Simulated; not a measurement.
# BH7SSi2: reading failed and doubtful runs

Aim: try 3 inputs for BH7SSi2 as typed, read how each ends, and find what has to change.

Program: an electronic-structure code, Gaussian basis. Level of theory: the settings change from run to run. These are calculated values, not measurements.

### 1 The molecule

The geometry comes from an earlier relaxation with PBE0-D4 in a triple-zeta def2 set; it is a stationary point, not always the lowest conformer.

11 atoms, charge 0, spin multiplicity 1.

Atoms are counted from 1 here; the program's logs count them from 0.

Bond lengths: B1–Si2 2.075 Å, B1–Si4 2.075 Å, B1–H5 1.215 Å, B1–H6 1.198 Å, B1–H10 1.215 Å, Si2–S3 2.143 Å, Si2–Si4 2.450 Å, Si2–H7 1.478 Å, Si2–H8 1.481 Å, S3–Si4 2.143 Å, Si4–H9 1.481 Å, Si4–H11 1.478 Å. Angles: Si2–B1–Si4 72.4°, Si2–B1–H5 75.4°, Si2–B1–H6 107.6°, Si2–B1–H10 132.4°, Si4–B1–H5 132.4°, Si4–B1–H6 107.6°, Si4–B1–H10 75.3°, H5–B1–H6 115.0°, H5–B1–H10 103.5°, H6–B1–H10 115.0°, B1–Si2–S3 107.5°, B1–Si2–Si4 53.8°, B1–Si2–H7 102.0°, B1–Si2–H8 112.0°, S3–Si2–Si4 55.1°, S3–Si2–H7 113.0°, S3–Si2–H8 110.5°, Si4–Si2–H7 131.0° and more.

### 2 Try 1

The input, in.yaml:

```yaml
crystal:
  periodic: [false, false, false]
  atoms:
    - {symbol: B, position_ang: [-0.989390, 0.384417, -0.245277]}
    - {symbol: Si, position_ang: [1.040506, 0.808239, -0.320738]}
    - {symbol: S, position_ang: [2.032399, -0.559212, 0.998394]}
    - {symbol: Si, position_ang: [0.015846, -1.195541, 0.648566]}
    - {symbol: H, position_ang: [-0.835821, 0.959010, -1.304956]}
    - {symbol: H, position_ang: [-1.467036, 1.050992, 0.627513]}
    - {symbol: H, position_ang: [1.079687, 2.205576, 0.158497]}
    - {symbol: H, position_ang: [1.581500, 0.688039, -1.694227]}
    - {symbol: H, position_ang: [-0.004446, -2.413602, -0.193762]}
    - {symbol: H, position_ang: [-1.632333, -0.601403, -0.548158]}
    - {symbol: H, position_ang: [-0.755613, -1.383516, 1.894848]}
basis:
  gaussian: {orbitals: cc-pVTZ-DK, nuclear_model: gaussian}
magnetization: {spin_polarized: true, initial_magnetization: 2}
hamiltonian: {xc: {name: B3LYP5}}
multiplicity: 3
output: {forces: true}
```

Command:

```sh
dft run in.yaml --threads 4 --pin off --events-out ev --progress --plain --max-ram 10444MiB
```

Output:

```text
Error: YAML parse error: error: line 19 column 1: unknown field `multiplicity`, expected one of crystal, accuracy, basis, kpoints, hamiltonian, magnetization, projection, total_charge, correlation, batch, efield, external_charges, scf, relax, neb, saddle, md, ramp, phonons, dielectric, real_time, elastic, magnetic_configurations, gw, evaluate, workflow, output, checkpoint, execution
  --> <input>:19:1
   |
17 | magnetization: {spin_polarized: true, initial_magnetization: 2}
18 | hamiltonian: {xc: {name: B3LYP5}}
19 | multiplicity: 3
   | ^ unknown field `multiplicity`, expected one of crystal, accuracy, basis, kpoints, hamiltonian, magnetization, projection, total_charge, correlation, batch, efield, external_charges, scf, relax, neb, saddle, md, ramp, phonons, dielectric, real_time, elastic, magnetic_configurations, gw, evaluate, workflow, output, checkpoint, execution
20 | output: {forces: true}
   |
```

Run time: 0.05 s. Hardware: 4 threads of AMD EPYC 9R45, shared host.

**Diagnosis.** Refused before any calculation. The input holds a key that doesn't belong there. It also asks for charge 0 and multiplicity 3, another species or state than the molecule above. Fix: remove the key, or spell it as the input reference has it, and set charge and spin to those of the species named.

### 3 Try 2

The input, in.yaml:

```yaml
crystal:
  periodic: [false, false, false]
  atoms:
    - {symbol: B, position_ang: [-0.989390, 0.384417, -0.245277]}
    - {symbol: Si, position_ang: [1.040506, 0.808239, -0.320738]}
    - {symbol: S, position_ang: [2.032399, -0.559212, 0.998394]}
    - {symbol: Si, position_ang: [0.015846, -1.195541, 0.648566]}
    - {symbol: H, position_ang: [-0.835821, 0.959010, -1.304956]}
    - {symbol: H, position_ang: [-1.467036, 1.050992, 0.627513]}
    - {symbol: H, position_ang: [1.079687, 2.205576, 0.158497]}
    - {symbol: H, position_ang: [1.581500, 0.688039, -1.694227]}
    - {symbol: H, position_ang: [-0.004446, -2.413602, -0.193762]}
    - {symbol: H, position_ang: [-1.632333, -0.601403, -0.548158]}
    - {symbol: H, position_ang: [-0.755613, -1.383516, 1.894848]}
basis:
  gaussian: {orbitals: x2c-TZVPPall}
magnetization: {spin_polarized: true, initial_magnetization: 6}
hamiltonian: {xc: {name: rPW86-PBE}, dispersion: rvv10}
output: {forces: true}
```

Launched as before.

Output (excerpt; [...] marks lines left out):

```text
Functional definition: rPW86-PBE+rVV10
  name "rPW86-PBE+rVV10"
  cite "Murray, Lee & Langreth, J. Chem. Theory Comput. 5, 2754 (2009) doi:10.1021/ct900365q"
  cite "Perdew, Burke & Ernzerhof, Phys. Rev. Lett. 77, 3865 (1996) doi:10.1103/PhysRevLett.77.3865"
  cite "Vydrov & Van Voorhis, J. Chem. Phys. 133, 244103 (2010) doi:10.1063/1.3521275"
  cite "Sabatini, Gorni & de Gironcoli, Phys. Rev. B 87, 041108(R) (2013) doi:10.1103/PhysRevB.87.041108"
  parent "pbe"
[...]
1479 factors; their error is unknown
[...]
mean field -27452.38971388 eV, -1008.8567140870 hartree, gradient 6.2e-6 eV, S^2 12.006317; 9 other end points of the search recorded, 0 dependent functions left out
[...]
reference -27452.38985357 eV, -1008.8567192204 hartree; 31, 25 occupied and 224, 230 virtual orbitals, 1479 factors
Total energy: -27452.38985357 eV, -1008.8567192204 hartree
Relativity: scalar
[...]
Atom 1 at     1.040506     0.808239    -0.320738 Å, force     0.768413     1.339307    -3.217971 eV/Å
Atom 2 at     2.032399    -0.559212     0.998394 Å, force     2.891233    -0.387539     2.273916 eV/Å
Atom 3 at     0.015846    -1.195541     0.648566 Å, force    -1.474832    -3.055387    -1.089327 eV/Å
Atom 4 at    -0.835821     0.959010    -1.304956 Å, force     0.694417     0.495005    -1.169489 eV/Å
Atom 5 at    -1.467036     1.050992     0.627513 Å, force    -0.168688     0.200309     0.236370 eV/Å
Atom 6 at     1.079687     2.205576     0.158497 Å, force     0.067196     1.879555     0.464461 eV/Å
Atom 7 at     1.581500     0.688039    -1.694227 Å, force     0.327152     0.282247    -0.643076 eV/Å
Atom 8 at    -0.004446    -2.413602    -0.193762 Å, force    -0.190745    -0.732431    -0.149303 eV/Å
Atom 9 at    -1.632333    -0.601403    -0.548158 Å, force    -0.275640    -1.403629    -0.249515 eV/Å
Atom 10 at    -0.755613    -1.383516     1.894848 Å, force    -1.087111    -0.380390     1.556588 eV/Å
Dipole moment:     0.099090    -0.027932     0.048351 e Å
```

Wall time 15 s (4 threads of AMD EPYC 9R45, shared host); peak memory 1.2 GiB.

**Diagnosis.** It ended without an error, which proves nothing about the input. The spin is set far too high for this molecule. It asks for 6 unpaired electrons; the ground state has 0. Its energy belongs to an excited spin state, not the ground state. To mend it, set initial_magnetization back to that of the ground state.

### 4 Try 3

The input, in.yaml:

```yaml
crystal:
  periodic: [false, false, false]
  atoms:
    - {symbol: B, position_ang: [-0.989390, 0.384417, -0.245277]}
    - {symbol: Si, position_ang: [1.040506, 0.808239, -0.320738]}
    - {symbol: S, position_ang: [2.032399, -0.559212, 0.998394]}
    - {symbol: Si, position_ang: [0.015846, -1.195541, 0.648566]}
    - {symbol: H, position_ang: [-0.835821, 0.959010, -1.304956]}
    - {symbol: H, position_ang: [-1.467036, 1.050992, 0.627513]}
    - {symbol: H, position_ang: [1.079687, 2.205576, 0.158497]}
    - {symbol: H, position_ang: [1.581500, 0.688039, -1.694227]}
    - {symbol: H, position_ang: [-0.004446, -2.413602, -0.193762]}
    - {symbol: H, position_ang: [-1.632333, -0.601403, -0.548158]}
    - {symbol: H, position_ang: [-0.755613, -1.383516, 1.894848]}
basis:
  gaussian: {orbitals: cc-pVTZ}
total_charge: 1
magnetization: {spin_polarized: true, initial_magnetization: 2}
hamiltonian: {xc: {name: revPBE}, dispersion: d4}
output: {forces: true}
```

Launched as before.

Output:

```text
Error: a molecule whose nuclei and cores have a total charge of 56 cannot have a net charge of 1 together with 2 unpaired electrons
```

Run time: 0.05 s. Hardware: 4 threads of AMD EPYC 9R45, shared host.

Diagnosis: Refused before any calculation. The number of unpaired electrons doesn't fit the electron count. Cure: make charge and initial_magnetization agree: an even electron count takes an even number of unpaired electrons.

### 5 Summary

```csv
try,level,ended,cause,time
1,B3LYP5/cc-pVTZ-DK,refused,the input holds a key that doesn't belong there,0.05 s
2,rPW86-PBE/x2c-TZVPPall,converged,the spin is set far too high for this molecule,15 s
3,revPBE/cc-pVTZ,refused,the number of unpaired electrons doesn't fit the electron count,0.05 s
```

In words: 2 refused, 1 converged. A refusal costs next to no computing time. The dangerous case is the input that converges on a wrong geometry, charge, spin, basis or grid: often only a look at the input shows it.
